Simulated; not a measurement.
# SrO: stress in a strained cell

Aim: deform SrO (equal xx and yy strain of +1 %) and compute stress, forces and field gradients with LAPW, PAW and all-electron datasets made for the crystal.

Method: DFT LDA, scalar-relativistic.

### 1 Starting point

Symmetry: Fm-3m, No. 225, cubic system. Conventional cell: a = 5.140 Å, b = 5.140 Å, c = 5.140 Å, α = 90.00°, β = 90.00°, γ = 90.00°. Sr (site symmetry m-3m) is surrounded by 6 O at 2.57 Å. Around O (site symmetry m-3m) lie 6 Sr at 2.57 Å.

Structure file:

```
CELL_PARAMETERS angstrom
0.00000 2.56980 2.56980
2.56980 0.00000 2.56980
2.56980 2.56980 0.00000
ATOMIC_POSITIONS crystal
Sr 0.00000 0.00000 0.00000
O 0.50000 0.50000 0.50000
```

Atoms are numbered in the order of the input: Sr1, O2.

### 2 After the deformation

Space group Fm-3m before, I4/mmm after.

### 3 Full-potential LAPW

File input.yaml:

```yaml
crystal:
  lattice:
    - [0.0, 2.595498, 2.5698]
    - [2.595498, 0.0, 2.5698]
    - [2.595498, 2.595498, 0.0]
  atoms:
    - { symbol: Sr, position: [0.0, 0.0, 0.0] }
    - { symbol: O, position: [0.5, 0.5, 0.5] }
kpoints:
  mp_grid: { grid: [8, 8, 8] }
  band_path:
    path:
      - [0.0, 0.0, 0.0]
      - [0.0, 0.5, 0.5]
      - [0.25, 0.75, 0.5]
      - [0.0, 0.5, 0.0]
      - [0.0, 0.0, 0.0]
      - [0.5, 0.5, 0.0]
      - [0.3775125, 0.6224875, 0.0]
      - [-0.3775125, 0.3775125, 0.0]
      - [0.0, 0.0, 0.0]
    npoints: 5
scf:
  occupations: { method: fermi_dirac, width: 0.02 }
hamiltonian:
  xc: lda
  pseudopotentials: { kind: all_electron, lapw: { basis_error: 0.00025 } }
output:
  forces: true
  stress: true
  eigenvalues: true
```

Launch:

```console
$ dft run input.yaml --threads 1 --pin off --max-ram 3072MiB --backend cpu --events-out ev --progress --plain --runs-dir out
```

The program printed, shortened:

```text
LAPW: plane waves up to 8.147 Å⁻¹, error target 2.5e-4 eV per atom; small_component_spin mean_spin; O in spheres of 1.244 Å, 6 of its electrons in bands, Dirac shells []; Sr in spheres of 1.326 Å, 28 of its electrons in bands, Dirac shells []
[...]
Pseudopotentials: kind: all_electron
Pseudopotential: Sr, LAPW, valence charge 28, Koelling and Harmon's equation, gaussian nucleus
Pseudopotential: O, LAPW, valence charge 6, Koelling and Harmon's equation, gaussian nucleus
Functional definition: SPW92
[...]
Crystal: 2 atoms, lattice volume = 34.623 Å³
Basis set: ecut = 252.88639159754857 eV, 331 PW (Γ), exchange–correlation at level 2
Bands: 21, of which v1, the nominal top of the filled ones, is band 17 counted from 1 (16 counted from 0)
Symmetry: 16 space group operations
Space group: I4/mmm (ITA 139), of the structure as read, at distance tolerance 3.3e-5 Å
k-points: 59 of 512
[...]
SCF iter   1: F=—  HF=-88460.899076 eV  |F-HF|=—  |Δ(HF+E_count)|=         —  Δρ=7.00e-2  dr2=2.63e0  ethr=7.73e-3  ⟨swp⟩=2.0  Hψ=7706  notcnv=0
[...]
the basis was enlarged: its passes take 139.1 KiB over the memory plan, 1 of 1 planned eigensolver slots
[...]
SCF iter   9: F=-88458.794925 eV  HF=-88458.794925 eV  |F-HF|=5.82e-11  |Δ(HF+E_count)|=   3.18e-8  Δρ=3.29e-7  dr2=3.77e-11  ethr=1.91e-10  ⟨swp⟩=3.0  Hψ=3678  notcnv=0
[...]
NSCF: frozen V_eff on 41 k-points
SCF converged after 9 iterations
Free energy (F): -88458.794925 eV
[...]
E sigma→0 (E₀):  -88458.794925 eV
Fermi energy:    10.347208 eV
[...]
--- Forces (eV/Å), atoms counted from 1 ---
  atom   1  Sr     0.00000000     0.00000000     0.00000000
  atom   2  O      0.00000000     0.00000000    -0.00000000
[...]
--- Stress (GPa, compression-positive) ---
       -6.128893       0.000000       0.000000
        0.000000      -6.128893      -0.000000
        0.000000      -0.000000      -5.047722
  P = ⅓ Tr σ = -5.7685 GPa (-57.685 kbar)
--- Band table (eV; the first three rows and the last of 59) ---
  k-point 0: bands = ["-314.7147", "-237.7522", "-237.7522", "-237.7498", "-110.3215", "-110.3197", "-110.3197", "-110.3169", "-110.3144", "-23.3970", "-5.9643", "-5.0724", "-5.0724", "-5.0679", "8.7501", "8.7501", "8.7846", "12.4410", "14.8615", "14.8615", "14.9372"]
[...]
```

Wall time 10 s (1 thread of Intel Xeon Platinum 8488C (Sapphire Rapids), shared host); peak memory 0.38 GiB.

In short: pressure -5.77 GPa; gap 3.12 eV, indirect from Γ to M.

### 4 PAW with frozen cores

File input.yaml:

```yaml
crystal:
  lattice:
    - [0.0, 2.595498, 2.5698]
    - [2.595498, 0.0, 2.5698]
    - [2.595498, 2.595498, 0.0]
  atoms:
    - { symbol: Sr, position: [0.0, 0.0, 0.0] }
    - { symbol: O, position: [0.5, 0.5, 0.5] }
kpoints:
  mp_grid: { grid: [8, 8, 8] }
scf:
  occupations: { method: fermi_dirac, width: 0.02 }
hamiltonian:
  xc: lda
  pseudopotentials: { kind: paw }
output:
  forces: true
  stress: true
  eigenvalues: true
  efg: { contact_densities: true }
```

Launch:

```console
$ dft run input.yaml --threads 1 --pin off --max-ram 3072MiB --backend cpu --events-out ev --progress --plain --runs-dir out
```

The program printed, shortened:

```text
Sr: output.efg is read without spin–orbit coupling, which moves field gradients at and beside such atoms by some per cent and up to a factor of two; PAW files take it under magnetization.noncollinear and magnetization.spin_orbit
[...]
Pseudopotentials: kind: paw
Pseudopotential: Sr, paw, valence charge 10, recommended cutoff 420 eV (normal)
Pseudopotential: O, paw, valence charge 6, recommended cutoff 420 eV (normal)
Functional definition: SPW92
[...]
Crystal: 2 atoms, lattice volume = 34.623 Å³
Basis set: ecut = 420 eV, 661 PW (Γ)
Bands: 12, of which v1, the nominal top of the filled ones, is band 8 counted from 1 (7 counted from 0)
Symmetry: 16 space group operations
Space group: I4/mmm (ITA 139), of the structure as read, at distance tolerance 3.3e-5 Å
k-points: 59 of 512
[...]
Fermi energy:    8.903198 eV
[...]
--- Forces (eV/Å), atoms counted from 1 ---
  atom   1  Sr    -0.00000000    -0.00000000     0.00000000
  atom   2  O      0.00000000    -0.00000000     0.00000000
[...]
--- Stress (GPa, compression-positive) ---
       -6.132389       0.000000       0.000000
        0.000000      -6.132389       0.000000
        0.000000       0.000000      -5.053285
  P = ⅓ Tr σ = -5.7727 GPa (-57.727 kbar)
--- PAW observables at the nuclei: V_zz in 10²¹ V/m², potentials from the cell's mean, atoms counted from 1 ---
  atom   1  Sr V_zz =    -1.021165   η = 0.0000   by run symmetry: allowed
            electrostatic potential = -5511.591778 V   contact ρ = 399266.865865 e/Å³
  atom   2  O  V_zz =    -0.327366   η = 0.0000   by run symmetry: allowed
            electrostatic potential = -625.193800 V   contact ρ = 2125.187913 e/Å³
--- Band table (eV; the first three rows and the last of 59) ---
  k-point 0: bands = ["-24.8453", "-7.4105", "-6.5197", "-6.5197", "-6.5152", "7.3056", "7.3056", "7.3405", "10.9943", "13.4178", "13.4178", "13.4935"]
[...]
```

Run time: 2.2 s. Hardware: 1 thread of Intel Xeon Platinum 8488C (Sapphire Rapids), shared host; peak memory 0.38 GiB.

Read from it: pressure -5.77 GPa; gap on the k mesh 3.12 eV; Vzz Sr1 -1.02 (η = 0.00), O2 -0.33 (η = 0.00) (10²¹ V/m²).

### 5 Datasets made for this crystal

Changes to input.yaml since step 4:

```diff
@@ -14,3 +14,3 @@
   xc: lda
-  pseudopotentials: { kind: paw }
+  pseudopotentials: { kind: all_electron, datasets: crystal }
 output:
```

Launch:

```console
$ dft run input.yaml --threads 1 --pin off --max-ram 3072MiB --backend cpu --events-out ev --progress --plain --runs-dir out
```

The program printed, shortened:

```text
[...]
Sr: output.efg is read without spin–orbit coupling, which moves field gradients at and beside such atoms by some per cent and up to a factor of two; PAW files take it under magnetization.noncollinear and magnetization.spin_orbit
[...]
Pseudopotentials: kind: all_electron
Pseudopotential: Sr, paw, valence charge 10, recommended cutoff 300 eV (normal), Koelling and Harmon's equation, gaussian nucleus
Pseudopotential: O, paw, valence charge 6, recommended cutoff 300 eV (normal), Koelling and Harmon's equation, gaussian nucleus
Functional definition: SPW92
[...]
Crystal: 2 atoms, lattice volume = 34.623 Å³
Basis set: ecut = 300 eV, 411 PW (Γ)
Bands: 12, of which v1, the nominal top of the filled ones, is band 8 counted from 1 (7 counted from 0)
Symmetry: 16 space group operations
Space group: I4/mmm (ITA 139), of the structure as read, at distance tolerance 3.3e-5 Å
[...]
--- Forces (eV/Å), atoms counted from 1 ---
  atom   1  Sr    -0.00000000     0.00000000    -0.00000000
  atom   2  O      0.00000000     0.00000000     0.00000000
[...]
--- Stress (GPa, compression-positive) ---
       -6.128090       0.000000       0.000000
        0.000000      -6.128090       0.000000
        0.000000       0.000000      -5.047071
  P = ⅓ Tr σ = -5.7678 GPa (-57.678 kbar)
--- PAW observables at the nuclei: V_zz in 10²¹ V/m², potentials from the cell's mean, atoms counted from 1 ---
  atom   1  Sr V_zz =    -1.019553   η = 0.0000   by run symmetry: allowed
            electrostatic potential = -5507.447709 V   contact ρ = 399329.099694 e/Å³
  atom   2  O  V_zz =    -0.330949   η = 0.0000   by run symmetry: allowed
            electrostatic potential = -623.195938 V   contact ρ = 2125.703951 e/Å³
--- Band table (eV; the first three rows and the last of 59) ---
  k-point 0: bands = ["-23.3970", "-5.9643", "-5.0723", "-5.0723", "-5.0679", "8.7501", "8.7501", "8.7846", "12.4410", "14.8615"]
[...]
```

Wall time 4.3 s (1 thread of Intel Xeon Platinum 8488C (Sapphire Rapids), shared host); peak memory 0.43 GiB.

Read from it: pressure -5.77 GPa; gap on the k mesh 3.12 eV; Vzz Sr1 -1.02 (η = 0.00), O2 -0.33 (η = 0.00) (10²¹ V/m²).

### 6 Side by side

Stress (GPa, compression positive):

| method | xx | yy | zz | yz | xz | xy |
| --- | --- | --- | --- | --- | --- | --- |
| LAPW | -6.13 | -6.13 | -5.05 | 0.00 | 0.00 | 0.00 |
| PAW | -6.13 | -6.13 | -5.05 | 0.00 | 0.00 | 0.00 |
| crystal datasets | -6.13 | -6.13 | -5.05 | 0.00 | 0.00 | 0.00 |

| method | pressure (GPa) | gap on the k mesh (eV) | Vzz Sr1 (10²¹ V/m²) | Vzz O2 (10²¹ V/m²) | SCF cycles, all passes |
| --- | --- | --- | --- | --- | --- |
| LAPW | -5.77 | 3.12 | – | – | 9 |
| PAW | -5.77 | 3.12 | -1.02 | -0.33 | 6 |
| crystal datasets | -5.77 | 3.12 | -1.02 | -0.33 | 10 |

### 7 Results

```
                                 quantity                                              value
                                 pressure  LAPW -5.77, PAW -5.77, crystal datasets -5.77 GPa
largest shear or deviatoric stress (LAPW)                                           0.72 GPa
```

In words: The largest part of the stress beyond the pressure is 0.72 GPa in size, in the zz component; the atoms are carried along and not relaxed. No run of the undeformed cell stands beside it, so the pressure holds what the given cell had before the change. PAW: stress within 0.01 GPa of LAPW. Crystal datasets: stress within 0.01 GPa of LAPW.
